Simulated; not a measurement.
# AlN: a line through an energy map

One line of a two-coordinate grid on AlN (Fm-3m, No. 225; 4 atoms in the cell): amplitude of mode 12 (731 cm⁻¹) is varied, at amplitude of mode 10 (581 cm⁻¹) = −0.018 Å.

Program: an electronic-structure code. Level of theory: DFT LDA, scalar-relativistic, plane waves, PAW. These are calculated values, not measurements.

6 further runs of the same task are left out: 1 that didn't finish, 5 set aside as unsound or not needed.

## 1. The system as given

It takes space group Fm-3m (No. 225, cubic). Conventional cell: a = 4.011 Å, b = 4.011 Å, c = 4.011 Å, α = 90.00°, β = 90.00°, γ = 90.00°. Around Al (site symmetry m-3m) lie 6 N at 2.01 Å. N (site symmetry m-3m) has 6 Al at 2.01 Å as nearest neighbours.

As a file:

```
CELL_PARAMETERS angstrom
0.00000 2.00552 2.00552
2.00552 0.00000 2.00552
2.00552 2.00552 0.00000
ATOMIC_POSITIONS crystal
Al 0.50000 0.50000 0.50000
N 0.00000 0.00000 0.00000
```

It goes back to an entry of the Materials Project, which need not be the stable form.

It is the result of an earlier relaxation at this level (volume 8.07 Å³/atom; gap on the mesh: 4.71 eV).

## 2. What is varied

The energy is mapped over two normal modes frozen in (zone-centre modes of the cell shown, which folds in the wave vector (0, 1/2, 1/2) of the primitive cell).

- amplitude of mode 10 (581 cm⁻¹), largest displacement: 11 values from −0.089 to 0.089 Å
- amplitude of mode 12 (731 cm⁻¹), largest displacement: 11 values from −0.074 to 0.074 Å

Nothing else is relaxed (the cell and all other modes fixed). Energies count from the relaxed high-symmetry cell. Points are written as (first, second).

The modes come from a phonon run on the reference cell, made beforehand.

Displacement patterns for an amplitude of 1 (Å):

| atom | x1 | y1 | z1 | x2 | y2 | z2 |
| --- | --- | --- | --- | --- | --- | --- |
| Al1 | 0.000 | 0.213 | 0.000 | -0.015 | 0.000 | 0.000 |
| Al2 | 0.000 | -0.213 | 0.000 | 0.015 | 0.000 | 0.000 |
| N3 | 0.000 | 1.000 | 0.000 | 1.000 | 0.000 | 0.000 |
| N4 | 0.000 | -1.000 | 0.000 | -1.000 | 0.000 | 0.000 |

## 3. Grid point (−0.018 Å, −0.074 Å)

Contents of input.yaml:

```yaml
crystal:
  lattice:
    - [0.0, -2.0055201245, -2.0055201245]
    - [0.0, 2.0055201245, -2.0055201245]
    - [4.0110402489, 0.0, 0.0]
  atoms:
    - { symbol: Al, position: [0.5009435316, 0.4990564684, 0.0002768981] }
    - { symbol: Al, position: [-0.0009435316, 0.0009435316, 0.4997231019] }
    - { symbol: "N", position: [0.5044377515, 0.4955622485, 0.4815509206] }
    - { symbol: "N", position: [-0.0044377515, 1.0044377515, 0.0184490794] }
basis:
  ecutwfc: 520.0
kpoints:
  mp_grid: { grid: [8, 8, 6] }
hamiltonian:
  xc: lda
scf:
  occupations: { method: gaussian, width: 0.05 }
output:
  forces: true
  stress: true
  eigenvalues: true
```

Run with:

```
$ dft run input.yaml --threads 1 --pin off --max-ram 2048MiB --backend cpu --events-out ev --progress --plain --runs-dir out
```

What it wrote, cut to the lines that bear on the results:

```text
Warning: RAYON_NUM_THREADS=1 ignored (pool sized by the plan → 1); use --threads N
[...]
Pseudopotentials: kind: paw
Pseudopotential: Al, paw, valence charge 3, recommended cutoff 420 eV (normal), Al.paw
Pseudopotential: N, paw, valence charge 5, recommended cutoff 420 eV (normal), N.paw
Functional definition: SPW92
[...]
Crystal: 4 atoms, lattice volume = 32.266 Å³
Basis set: ecut = 520 eV, 855 PW (Γ)
Bands: 12, of which v1, the nominal top of the filled ones, is band 8 counted from 1 (7 counted from 0)
Symmetry: 4 space group operations
Space group: C2/m (ITA 12), of the structure as read, at distance tolerance 3.2e-5 Å
k-points: 114 of 384
[...]
SCF iter   1: F=—  HF=-1779.190883 eV  |F-HF|=—  |Δ(HF+E_count)|=         —  Δρ=1.00e-2  dr2=3.12e-2  ethr=1.77e-3  ⟨swp⟩=6.1  Hψ=9223  notcnv=0
[...]
SCF iter   6: F=-1779.180269 eV  HF=-1779.180269 eV  |F-HF|=5.25e-10  |Δ(HF+E_count)|=   4.04e-8  Δρ=5.28e-6  dr2=2.81e-9  ethr=6.25e-10  ⟨swp⟩=5.3  Hψ=6901  notcnv=0
[...]
SCF converged after 6 iterations
Free energy (F): -1779.180269 eV
[...]
E sigma→0 (E₀):  -1779.180269 eV
Fermi energy:    13.647405 eV
[...]
--- Forces (eV/Å), atoms counted from 1 ---
  atom   1  Al    -0.08560055     0.12732343     0.00000000
  atom   2  Al     0.08560055    -0.12732343     0.00000000
  atom   3  N      2.06163837     0.30988643     0.00000000
  atom   4  N     -2.06163837    -0.30988643     0.00000000
[...]
--- Stress (GPa, compression-positive) ---
        3.066050       0.231885       0.000000
        0.231885       1.034643       0.000000
        0.000000       0.000000       0.722690
  P = ⅓ Tr σ = 1.6078 GPa (16.078 kbar)
--- Band table (eV; the first three rows and the last of 114) ---
  k-point 0: bands = ["-6.3519", "-1.8343", "3.7244", "8.3930", "8.3957", "11.1551", "11.3185", "11.3265", "16.1323", "16.4433", "17.2462", "23.2195"]
[...]
```

It took 6.5 s on 1 thread of Arm Neoverse N1, shared host; peak memory 0.36 GiB.

That is 158 meV from the zero.

## 4. Point (−0.018 Å, −0.059 Å)

Contents of input.yaml:

```yaml
crystal:
  lattice:
    - [0.0, -2.0055201245, -2.0055201245]
    - [0.0, 2.0055201245, -2.0055201245]
    - [4.0110402489, 0.0, 0.0]
  atoms:
    - { symbol: Al, position: [0.5009435316, 0.4990564684, 0.0002215185] }
    - { symbol: Al, position: [-0.0009435316, 0.0009435316, 0.4997784815] }
    - { symbol: "N", position: [0.5044377515, 0.4955622485, 0.4852407365] }
    - { symbol: "N", position: [-0.0044377515, 1.0044377515, 0.0147592635] }
basis:
  ecutwfc: 520.0
kpoints:
  mp_grid: { grid: [8, 8, 6] }
hamiltonian:
  xc: lda
scf:
  occupations: { method: gaussian, width: 0.05 }
output:
  forces: true
  stress: true
  eigenvalues: true
```

Run with:

```
$ dft run input.yaml --threads 1 --pin off --max-ram 2048MiB --backend cpu --events-out ev --progress --plain --runs-dir out
```

What it wrote, cut to the lines that bear on the results:

```text
[...]
SCF converged after 6 iterations
Free energy (F): -1779.235096 eV
[...]
E sigma→0 (E₀):  -1779.235096 eV
Fermi energy:    13.642829 eV
[...]
--- Forces (eV/Å), atoms counted from 1 ---
  atom   1  Al    -0.06073390     0.12714766     0.00000000
  atom   2  Al     0.06073390    -0.12714766     0.00000000
  atom   3  N      1.64163953     0.30973572     0.00000000
  atom   4  N     -1.64163953    -0.30973572     0.00000000
[...]
--- Stress (GPa, compression-positive) ---
        1.967534       0.186865       0.000000
        0.186865       0.764558       0.000000
        0.000000       0.000000       0.452044
  P = ⅓ Tr σ = 1.0614 GPa (10.614 kbar)
--- Band table (eV; the first three rows and the last of 114) ---
  k-point 0: bands = ["-6.3461", "-1.8461", "3.7238", "8.3995", "8.4022", "11.1994", "11.3037", "11.3117", "16.0826", "16.4427", "17.2947", "23.2487"]
[...]
```

Wall time 6.5 s (1 thread of Arm Neoverse N1, shared host); peak memory 0.36 GiB.

That is 103 meV from the zero.

## 5. Point (−0.018 Å, −0.044 Å)

Contents of input.yaml:

```yaml
crystal:
  lattice:
    - [0.0, -2.0055201245, -2.0055201245]
    - [0.0, 2.0055201245, -2.0055201245]
    - [4.0110402489, 0.0, 0.0]
  atoms:
    - { symbol: Al, position: [0.5009435316, 0.4990564684, 0.0001661389] }
    - { symbol: Al, position: [-0.0009435316, 0.0009435316, 0.4998338611] }
    - { symbol: "N", position: [0.5044377515, 0.4955622485, 0.4889305524] }
    - { symbol: "N", position: [-0.0044377515, 1.0044377515, 0.0110694476] }
basis:
  ecutwfc: 520.0
kpoints:
  mp_grid: { grid: [8, 8, 6] }
hamiltonian:
  xc: lda
scf:
  occupations: { method: gaussian, width: 0.05 }
output:
  forces: true
  stress: true
  eigenvalues: true
```

Run with:

```
$ dft run input.yaml --threads 1 --pin off --max-ram 2048MiB --backend cpu --events-out ev --progress --plain --runs-dir out
```

What it wrote, cut to the lines that bear on the results:

```text
[...]
SCF converged after 6 iterations
Free energy (F): -1779.277560 eV
[...]
E sigma→0 (E₀):  -1779.277560 eV
Fermi energy:    13.639259 eV
[...]
--- Forces (eV/Å), atoms counted from 1 ---
  atom   1  Al    -0.04103941     0.12701538     0.00000000
  atom   2  Al     0.04103941    -0.12701538     0.00000000
  atom   3  N      1.22675162     0.30960902     0.00000000
  atom   4  N     -1.22675162    -0.30960902     0.00000000
[...]
--- Stress (GPa, compression-positive) ---
        1.116662       0.140945       0.000000
        0.140945       0.553826       0.000000
        0.000000       0.000000       0.240874
  P = ⅓ Tr σ = 0.6371 GPa (6.371 kbar)
--- Band table (eV; the first three rows and the last of 114) ---
  k-point 0: bands = ["-6.3416", "-1.8552", "3.7234", "8.4045", "8.4073", "11.2344", "11.2922", "11.3001", "16.0433", "16.4422", "17.3330", "23.2718"]
[...]
```

Run time: 6.4 s. Hardware: 1 thread of Arm Neoverse N1, shared host; peak memory 0.36 GiB.

On the map this point reads 60 meV.

## 6. Point (−0.018 Å, −0.030 Å)

Contents of input.yaml:

```yaml
crystal:
  lattice:
    - [0.0, -2.0055201245, -2.0055201245]
    - [0.0, 2.0055201245, -2.0055201245]
    - [4.0110402489, 0.0, 0.0]
  atoms:
    - { symbol: Al, position: [0.5009435316, 0.4990564684, 0.0001107593] }
    - { symbol: Al, position: [-0.0009435316, 0.0009435316, 0.4998892407] }
    - { symbol: "N", position: [0.5044377515, 0.4955622485, 0.4926203682] }
    - { symbol: "N", position: [-0.0044377515, 1.0044377515, 0.0073796318] }
basis:
  ecutwfc: 520.0
kpoints:
  mp_grid: { grid: [8, 8, 6] }
hamiltonian:
  xc: lda
scf:
  occupations: { method: gaussian, width: 0.05 }
output:
  forces: true
  stress: true
  eigenvalues: true
  write_density: true
  write_potential: true
  elf: true
  volumetric_format: npy
```

Run with:

```
$ dft run input.yaml --threads 1 --pin off --max-ram 2048MiB --backend cpu --events-out ev --progress --plain --runs-dir out
```

What it wrote:

```text
Warning: RAYON_NUM_THREADS=1 ignored (pool sized by the plan → 1); use --threads N
Engine: dft, aarch64-unknown-linux-gnu
[... 4 set-up lines as earlier in the session ...]
  exchange = slater_x
  correlation = pw_c
Crystal: 4 atoms, lattice volume = 32.266 Å³
Basis set: ecut = 520 eV, 855 PW (Γ)
Bands: 12, of which v1, the nominal top of the filled ones, is band 8 counted from 1 (7 counted from 0)
[... 2 set-up lines as earlier in the session ...]
k-points: 114 of 384
Non-local potential: Al, projectors of the file, l = 0: 2, l = 1: 2, l = 2: 1
Non-local potential: N, projectors of the file, l = 0: 2, l = 1: 2, l = 2: 1
PAW form: soft (Blöchl's): semilocal exchange-correlation on the pseudo side does not see the compensation charge
PAW frozen core: Al, regenerated for the run's functional, and the local potential with it (the file was generated under x = pbe(κ = 0.804, μ = 0.2195149727645171), c = pbe(β = 0.06672455060314922))
PAW frozen core: N, regenerated for the run's functional, and the local potential with it (the file was generated under x = pbe(κ = 0.804, μ = 0.2195149727645171), c = pbe(β = 0.06672455060314922))
PAW one-centre angular grid: Al, 110 points (default); XC on 64 Gauss nodes
PAW one-centre angular grid: N, 110 points (default); XC on 64 Gauss nodes
Initial density: superposition of atomic densities (neutral atoms: chi_scale 0, normalization atom), corrected by the library's trained network
Initial wavefunctions: pseudopotential atomic-orbital guess
Functional: x = slater, c = lda
SCF iter   1: F=—  HF=-1779.318577 eV  |F-HF|=—  |Δ(HF+E_count)|=         —  Δρ=1.01e-2  dr2=3.16e-2  ethr=1.77e-3  ⟨swp⟩=6.0  Hψ=9117  notcnv=0
preconditioner: auto → none  [insulator: Δε(μ)=4.554 eV  Ē_g=14.660 eV  σ=0.050 eV  W_gap=1.00  n_scr=6 (ndim 8)  ℏωp=26.1 eV  f_vac=0.000  D(μ)=0.00/eV (n_scr^D=0)  ε∞_Penn≈4.2]
SCF iter   2: F=—  HF=-1779.309055 eV  |F-HF|=—  |Δ(HF+E_count)|=   9.52e-3  Δρ=4.79e-3  dr2=3.18e-3  ethr=1.98e-4  ⟨swp⟩=2.7  Hψ=3426  notcnv=0
SCF iter   3: F=—  HF=-1779.307957 eV  |F-HF|=—  |Δ(HF+E_count)|=   1.10e-3  Δρ=1.76e-3  dr2=3.45e-4  ethr=1.99e-5  ⟨swp⟩=2.1  Hψ=2238  notcnv=0
SCF iter   4: F=—  HF=-1779.307798 eV  |F-HF|=—  |Δ(HF+E_count)|=   1.59e-4  Δρ=2.28e-4  dr2=7.51e-6  ethr=2.15e-6  ⟨swp⟩=2.0  Hψ=2099  notcnv=0
SCF iter   5: F=—  HF=-1779.307795 eV  |F-HF|=—  |Δ(HF+E_count)|=   3.14e-6  Δρ=3.31e-5  dr2=9.04e-8  ethr=4.69e-8  ⟨swp⟩=2.4  Hψ=2324  notcnv=0
SCF iter   6: F=-1779.307795 eV  HF=-1779.307795 eV  |F-HF|=1.26e-9  |Δ(HF+E_count)|=   2.71e-8  Δρ=5.24e-6  dr2=2.40e-9  ethr=5.65e-10  ⟨swp⟩=6.4  Hψ=8976  notcnv=0
SCF 1 converged in 6 iterations: F = -1779.307795 eV  dr2 = 2.40e-9
SCF converged after 6 iterations
Free energy (F): -1779.307795 eV
Harris-Foulkes:  -1779.307795 eV  (|F-HF|=1.26e-9)
Internal energy: -1779.307795 eV  (E = F + TS)
E sigma→0 (E₀):  -1779.307795 eV
Fermi energy:    13.636705 eV
--- Per-component energies (eV) ---
  E_band       = 77.882665
  E_kinetic    = 327.109986
  E_local      = -335.902213  (includes V_loc(G=0)·N_el)
  E_nonlocal   = 113.105479
  E_hartree    = 121.339397
  E_xc         = -204.815548
  E_vxc        = -220.011888  (∫ρ·V_xc dr)
  E_paw        = -1123.691180  (= ΣΔE_a)
  E_vpaw       = -49.097521  (= ΣTr[D̂ρ^β])
  E_aug_tail   = 0.000016  (compensation charges beyond the density's cutoff)
  E_ewald      = -676.725254
  E_core_change = 0.271521  (= ΣΔE_core)
  E_smearing   = -0.000000  (= −TS)
  E_closure    = -0.000000  (closes the sum)
  Σ components = -1779.307795   (vs F -1779.307795, Δ=0.00e0)
--- Forces (eV/Å), atoms counted from 1 ---
  atom   1  Al    -0.02521314     0.12692278     0.00000000
  atom   2  Al     0.02521314    -0.12692278     0.00000000
  atom   3  N      0.81569958     0.30951263     0.00000000
  atom   4  N     -0.81569958    -0.30951263     0.00000000
  max |Σ_I F_I| component: 0.00e0 eV/Å
--- Stress (GPa, compression-positive) ---
        0.510775       0.094345       0.000000
        0.094345       0.402925       0.000000
        0.000000       0.000000       0.089659
  P = ⅓ Tr σ = 0.3345 GPa (3.345 kbar)
--- Band table (eV; the first three rows and the last of 114) ---
  k-point 0: bands = ["-6.3383", "-1.8618", "3.7231", "8.4081", "8.4108", "11.2596", "11.2840", "11.2919", "16.0149", "16.4419", "17.3605", "23.2886"]
  k-point 1: bands = ["-6.1426", "-2.4001", "4.3594", "8.5503", "8.5529", "10.6108", "11.0146", "11.0167", "16.4376", "16.6874", "17.9765", "22.1618"]
  k-point 2: bands = ["-5.5706", "-3.5153", "5.7824", "8.9609", "8.9631", "9.1551", "10.3660", "10.3664", "17.4223", "17.6501", "19.1522", "20.2754"]
  k-point 113: bands = ["-1.6934", "-1.6929", "5.3092", "5.3118", "5.5494", "5.5534", "7.2815", "7.2828", "19.4314", "19.4365", "21.6403", "21.6708"]
```

It took 8.6 s on 1 thread of Arm Neoverse N1, shared host; peak memory 0.37 GiB.

Axes a, b and c in the maps are those of this run's conventional cell (a, b, c = 4.011, 4.011, 4.011 Å).

Density in a lattice plane of the grid's cell (edges 4.01 and 4.01 Å, at 0.000 of the third edge), which holds Al and N.

Values in e/Å³, 12 rows by 12 columns:
```
3.11 2.22 0.96 0.43 0.21 0.09 0.07 0.09 0.22 0.47 1.08 2.38
1.30 0.95 0.50 0.28 0.22 0.21 0.21 0.21 0.22 0.30 0.54 1.00
0.51 0.42 0.28 0.23 0.28 0.42 0.51 0.43 0.29 0.24 0.29 0.43
0.21 0.21 0.22 0.28 0.50 0.95 1.29 1.00 0.54 0.30 0.22 0.21
0.07 0.09 0.21 0.43 0.97 2.23 3.12 2.39 1.08 0.47 0.22 0.09
0.05 0.07 0.22 0.53 1.35 3.19 3.63 3.38 1.53 0.59 0.23 0.07
0.07 0.09 0.21 0.44 1.05 2.51 3.45 2.69 1.18 0.49 0.23 0.09
0.24 0.23 0.23 0.30 0.57 1.14 1.60 1.20 0.62 0.32 0.24 0.23
0.61 0.49 0.31 0.24 0.31 0.49 0.61 0.50 0.33 0.25 0.33 0.50
1.61 1.14 0.57 0.30 0.23 0.23 0.24 0.23 0.24 0.32 0.62 1.21
3.44 2.51 1.05 0.44 0.21 0.09 0.07 0.09 0.23 0.49 1.18 2.69
3.56 3.18 1.35 0.53 0.22 0.07 0.06 0.07 0.23 0.59 1.54 3.36
```
Columns run along the first of these edges and rows up along the second, over one cell in 12 and 12 even steps from the bottom left corner. Atoms in the plane (fractional): Al at (0.50, 0.00), Al at (1.00, 0.50), N at (0.50, 0.49), N at (1.00, 0.01).

ELF in the same plane.

Ten even steps from ' ' (0.00) to '@' (0.85):
```
::==##@@@@@@%%**--              --##@@@@@@%%**--
##%%@@@@@@%%##++::              ::++##%%@@@@%%%%
@@@@@@@@%%**++--::......::......::--++**%%@@@@@@
@@@@@@##**==--::::--++******==--::::--==**%%@@@@
@@%%##**==::::::==**##%%@@%%##**==::::::==**##%%
****++--::::--==**##@@@@@@@@@@%%**==--::::--==**
::......::--++**%%@@@@@@@@@@@@@@%%**++--::......
        ::++##%%@@@@@@%%####%%@@@@%%##++::      
        --**%%@@@@@@##==::==**@@@@@@@@##--      
        --##@@@@@@%%**..  ..++%%@@@@@@##==      
        --**%%@@@@@@##--..::**%%@@@@@@##--      
        ::++##%%@@@@%%##**##%%@@@@%%##++::      
::::....::--++**%%@@@@@@@@@@@@@@%%##++--::....::
##**++==::::--==**%%@@@@@@@@@@%%**==--::::--++**
@@@@%%**==--::--==**%%@@@@@@%%**==--::--==**%%@@
@@@@@@%%**==--::::==++**##**++--::::--==**%%@@@@
@@@@@@@@%%**++--::....::::::....::--++##%%@@@@@@
**##%%@@@@%%##++::              ::++##%%@@@@%%##
..--**@@@@@@%%**--              --##@@@@@@%%**::
  ..**%%@@@@@@##--              ==##@@@@@@%%++..
```
Columns run along the first of these edges and rows up along the second, over one cell in 24 and 20 even steps from the bottom left corner. Atoms in the plane (fractional): Al at (0.50, 0.00), Al at (1.00, 0.50), N at (0.50, 0.49), N at (1.00, 0.01).

Both are smooth fields of the valence electrons: close to the nuclei they are not physical.

Maxima of ELF outside the ion cores: 0.86 in the shell around N, 0.7 Å from N.

Energy on the map's scale: 30 meV.

(Continued in part 2 of 2.)
